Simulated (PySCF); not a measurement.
# SVWN5/6-31G(d) (spherical functions) run of C2H3FGaN (SMILES F[CH]1N=[CH][GaH]1)

What is the vertical ionisation energy of C2H3FGaN at SVWN5/6-31G* (spherical functions)? 

The calculation is run with PySCF 2.14.0.

### 1 The molecule

The species is C2H3FGaN (8 atoms), meant as a singlet with charge 0. SMILES: `F[CH]1N=[CH][GaH]1`. Geometry: relaxed at PBE0-D4/def2-TZVP.

Bond lengths: F1–C2 1.370 Å, C2–N3 1.456 Å, N3–C4 1.281 Å, C2–Ga5 2.045 Å, C4–Ga5 1.992 Å, C2–H6 1.093 Å, C4–H7 1.091 Å, Ga5–H8 1.568 Å. Some angles: F1–C2–N3 111.4°, F1–C2–Ga5 120.1°, N3–C2–Ga5 87.3°, C2–N3–C4 109.0°, N3–C4–Ga5 94.6°, C2–Ga5–C4 67.1°, F1–C2–H6 107.7°, N3–C2–H6 109.0°, Ga5–C2–H6 119.0°, N3–C4–H7 119.1°.

### 2 A single-point energy at SVWN5/6-31G(d) (spherical functions)

The input, input.py:

```python
# F[CH]1N=[CH][GaH]1
from pyscf import gto, dft

molecule = gto.M(
    atom='''
F     -3.989401    -0.054802     0.841684
C     -1.574142     0.874754     0.746064
N      0.181603    -0.747954     2.106478
C      2.151642    -1.097931     0.743796
Ga     0.603579     0.291018    -2.392960
H     -1.584346     2.743315     1.626298
H      3.775106    -2.071329     1.559780
H      0.610004    -0.045164    -5.336587
''',
    max_memory=1860,
    unit='bohr',
    verbose=3,
    spin=0,
    basis='6-31g*',
    charge=0,
)

ks = dft.RKS(molecule, xc='svwn')
ks.conv_tol = 1e-10
ks.grids.level = 2
ks.kernel()
if not ks.converged:
    ks = ks.newton().run(ks.mo_coeff, ks.mo_occ)

e_tot = ks.e_tot
print(f'total energy: {e_tot:.8f} hartree')
```

On the command line:

```bash
$ OMP_NUM_THREADS=1 python input.py
```

What it wrote:

```text
converged SCF energy = -2152.29191617077
total energy: -2152.29191617 hartree
```

Run time: 5.7 s. Hardware: 1 thread of Arm Neoverse V2, shared host; peak memory 0.29 GiB.

### 3 The doublet cation

The input, input.py:

```python
from pyscf import gto, dft

mol = gto.M(
    atom='''
F     -2.111100    -0.029000     0.445400
C     -0.833000     0.462900     0.394800
N      0.096100    -0.395800     1.114700
C      1.138600    -0.581000     0.393600
Ga     0.319400     0.154000    -1.266300
H     -0.838400     1.451700     0.860600
H      1.997700    -1.096100     0.825400
H      0.322800    -0.023900    -2.824000
''',
    charge=1,
    basis='6-31g*',
    verbose=4,
    spin=1,
    max_memory=1860,
)

ks = dft.UKS(mol, xc='svwn')
ks.grids.level = 2
ks.conv_tol = 1e-10
ks.kernel()
if not ks.converged:
    ks = ks.newton().run(ks.mo_coeff, ks.mo_occ)

e_final = ks.e_tot
print('E(%s) = %.9f' % ('SVWN5', e_final))
```

On the command line:

```bash
$ OMP_NUM_THREADS=1 python input.py
```

What it wrote:

```text
PySCF version 2.14.0

[INPUT] num. atoms = 8
[INPUT] num. electrons = 61
[INPUT] charge = 1
[INPUT] spin (= nelec alpha-beta = 2S) = 1
[INPUT] symmetry False subgroup None
[INPUT] Mole.unit = angstrom
[INPUT] Symbol           X                Y                Z      unit          X                Y                Z       unit  Magmom
[INPUT]  1 F     -2.111100000000  -0.029000000000   0.445400000000 AA   -3.989400821569  -0.054802057612   0.841684015881 Bohr   0.0
[INPUT]  2 C     -0.833000000000   0.462900000000   0.394800000000 AA   -1.574141861763   0.874754223061   0.746063873978 Bohr   0.0
[INPUT]  3 N      0.096100000000  -0.395800000000   1.114700000000 AA    0.181602680571  -0.747953600103   2.106477711053 Bohr   0.0
[INPUT]  4 C      1.138600000000  -0.581000000000   0.393600000000 AA    2.151642165430  -1.097930878372   0.743796202629 Bohr   0.0
[INPUT]  5 Ga     0.319400000000   0.154000000000  -1.266300000000 AA    0.603578524186   0.291017823183  -2.392960191537 Bohr   0.0
[INPUT]  6 H     -0.838400000000   1.451700000000   0.860600000000 AA   -1.584346382835   2.743315415031   1.626298302801 Bohr   0.0
[INPUT]  7 H      1.997700000000  -1.096100000000   0.825400000000 AA    3.775105879044  -2.071328805136   1.559779943216 Bohr   0.0
[INPUT]  8 H      0.322800000000  -0.023900000000  -2.824000000000 AA    0.610003593010  -0.045164454377  -5.336586575772 Bohr   0.0

nuclear repulsion = 320.187661809356
number of shells = 42
number of NR pGTOs = 215
number of NR cGTOs = 94
basis = 6-31g*
ecp = {}

******** <class 'pyscf.dft.uks.UKS'> ********
method = UKS
initial guess = minao
damping factor = 0
level_shift factor = 0
DIIS = <class 'pyscf.scf.diis.CDIIS'>
diis_start_cycle = 1
diis_space = 8
diis_damp = 0
SCF conv_tol = 1e-10
SCF conv_tol_grad = None
SCF max_cycles = 50
direct_scf = True
direct_scf_tol = 1e-13
number electrons alpha = 31  beta = 30
XC library pyscf.dft.libxc version 7.0.0
    S. Lehtola, C. Steigemann, M. J.T. Oliveira, and M. A.L. Marques.,  SoftwareX 7, 1–5 (2018)
XC functionals = svwn
    P. A. M. Dirac.,  Math. Proc. Cambridge Philos. Soc. 26, 376 (1930)
    F. Bloch.,  Z. Phys. 57, 545 (1929)
    S. H. Vosko, L. Wilk, and M. Nusair.,  Can. J. Phys. 58, 1200 (1980)
radial grids:
    Treutler-Ahlrichs [JCP 102, 346 (1995); DOI:10.1063/1.469408] (M4) radial grids

becke partition: Becke, JCP 88, 2547 (1988); DOI:10.1063/1.454033
pruning grids: <function nwchem_prune>
grids dens level: 2
symmetrized grids: False
atomic radii adjust function: <function treutler_atomic_radii_adjust>
small_rho_cutoff = 0
Set gradient conv threshold to 1e-05
tot grids = 74424
init E= -2152.29902972365
[... the frontier-level lines of each cycle are left out ...]

cycle= 1 E= -2151.86324656408  delta_E= 0.436  |g|= 0.635  |ddm|= 2.17
cycle= 2 E= -2150.61971182134  delta_E= 1.24  |g|= 1.86  |ddm|= 2.02
cycle= 3 E= -2151.84691399044  delta_E= -1.23  |g|= 0.575  |ddm|=  1.8
cycle= 4 E= -2151.94808402637  delta_E= -0.101  |g|= 0.181  |ddm|= 0.829
cycle= 5 E= -2151.93443220833  delta_E= 0.0137  |g|= 0.233  |ddm|= 0.699
cycle= 6 E= -2151.96812805349  delta_E= -0.0337  |g|= 0.0357  |ddm|= 0.354
cycle= 7 E= -2151.96807194458  delta_E= 5.61e-05  |g|= 0.0392  |ddm|= 0.109
cycle= 8 E= -2151.96895421785  delta_E= -0.000882  |g|= 0.00489  |ddm|= 0.0551
cycle= 9 E= -2151.96896468287  delta_E= -1.05e-05  |g|= 0.00271  |ddm|= 0.009
cycle= 10 E= -2151.9689692584  delta_E= -4.58e-06  |g|= 0.001  |ddm|= 0.00374
cycle= 11 E= -2151.96896966309  delta_E= -4.05e-07  |g|= 0.000736  |ddm|= 0.0034
cycle= 12 E= -2151.96897000175  delta_E= -3.39e-07  |g|= 0.000131  |ddm|= 0.00174
cycle= 13 E= -2151.96897000959  delta_E= -7.84e-09  |g|= 5.36e-05  |ddm|= 0.00014
cycle= 14 E= -2151.96897001009  delta_E= -4.98e-10  |g|= 4.16e-05  |ddm|= 6.5e-05
cycle= 15 E= -2151.96897001108  delta_E= -9.89e-10  |g|= 1.61e-05  |ddm|= 0.000118
cycle= 16 E= -2151.96897001127  delta_E= -1.86e-10  |g|= 3.87e-06  |ddm|= 4.54e-05
cycle= 17 E= -2151.96897001127  delta_E= -4.55e-12  |g|= 1.27e-06  |ddm|= 1.1e-05
Extra cycle  E= -2151.96897001125  delta_E= 2.64e-11  |g|= 7.6e-06  |ddm|= 1.87e-05
converged SCF energy = -2151.96897001125  <S^2> = 0.75300708  2S+1 = 2.0030048
E(SVWN5) = -2151.968970011
```

Wall time 11 s (1 thread of Arm Neoverse V2, shared host); peak memory 0.29 GiB.

### 4 Results

At SVWN5/6-31G* (spherical functions):

| quantity | value |
| --- | --- |
| singlet C2H3FGaN: total energy | -2152.29192 Eh |
| singlet C2H3FGaN: dipole moment | 2.21 D |
| singlet C2H3FGaN: HOMO energy | -5.60 eV |
| singlet C2H3FGaN: LUMO energy | -3.06 eV |
| singlet C2H3FGaN: HOMO–LUMO gap | 2.54 eV |
| doublet cation: total energy | -2151.96897 Eh |
| doublet cation: HOMO energy (highest over α and β) | -12.46 eV |
| doublet cation: LUMO energy (lowest over α and β) | -11.99 eV |
| doublet cation: ⟨S²⟩ | 0.753 |
| vertical ionisation energy (to the doublet cation) | 8.788 eV |

**Reading.** Removing an electron at fixed nuclei costs 8.79 eV (848 kJ/mol). The negative HOMO energy of the first species, 5.60 eV, lies 3.19 eV below that difference. Mulliken charges (singlet C2H3FGaN) run from -0.26 on Ga5 to +0.24 on C2. Mulliken charges (doublet cation) run from -0.17 on F1 to +0.29 on H7.
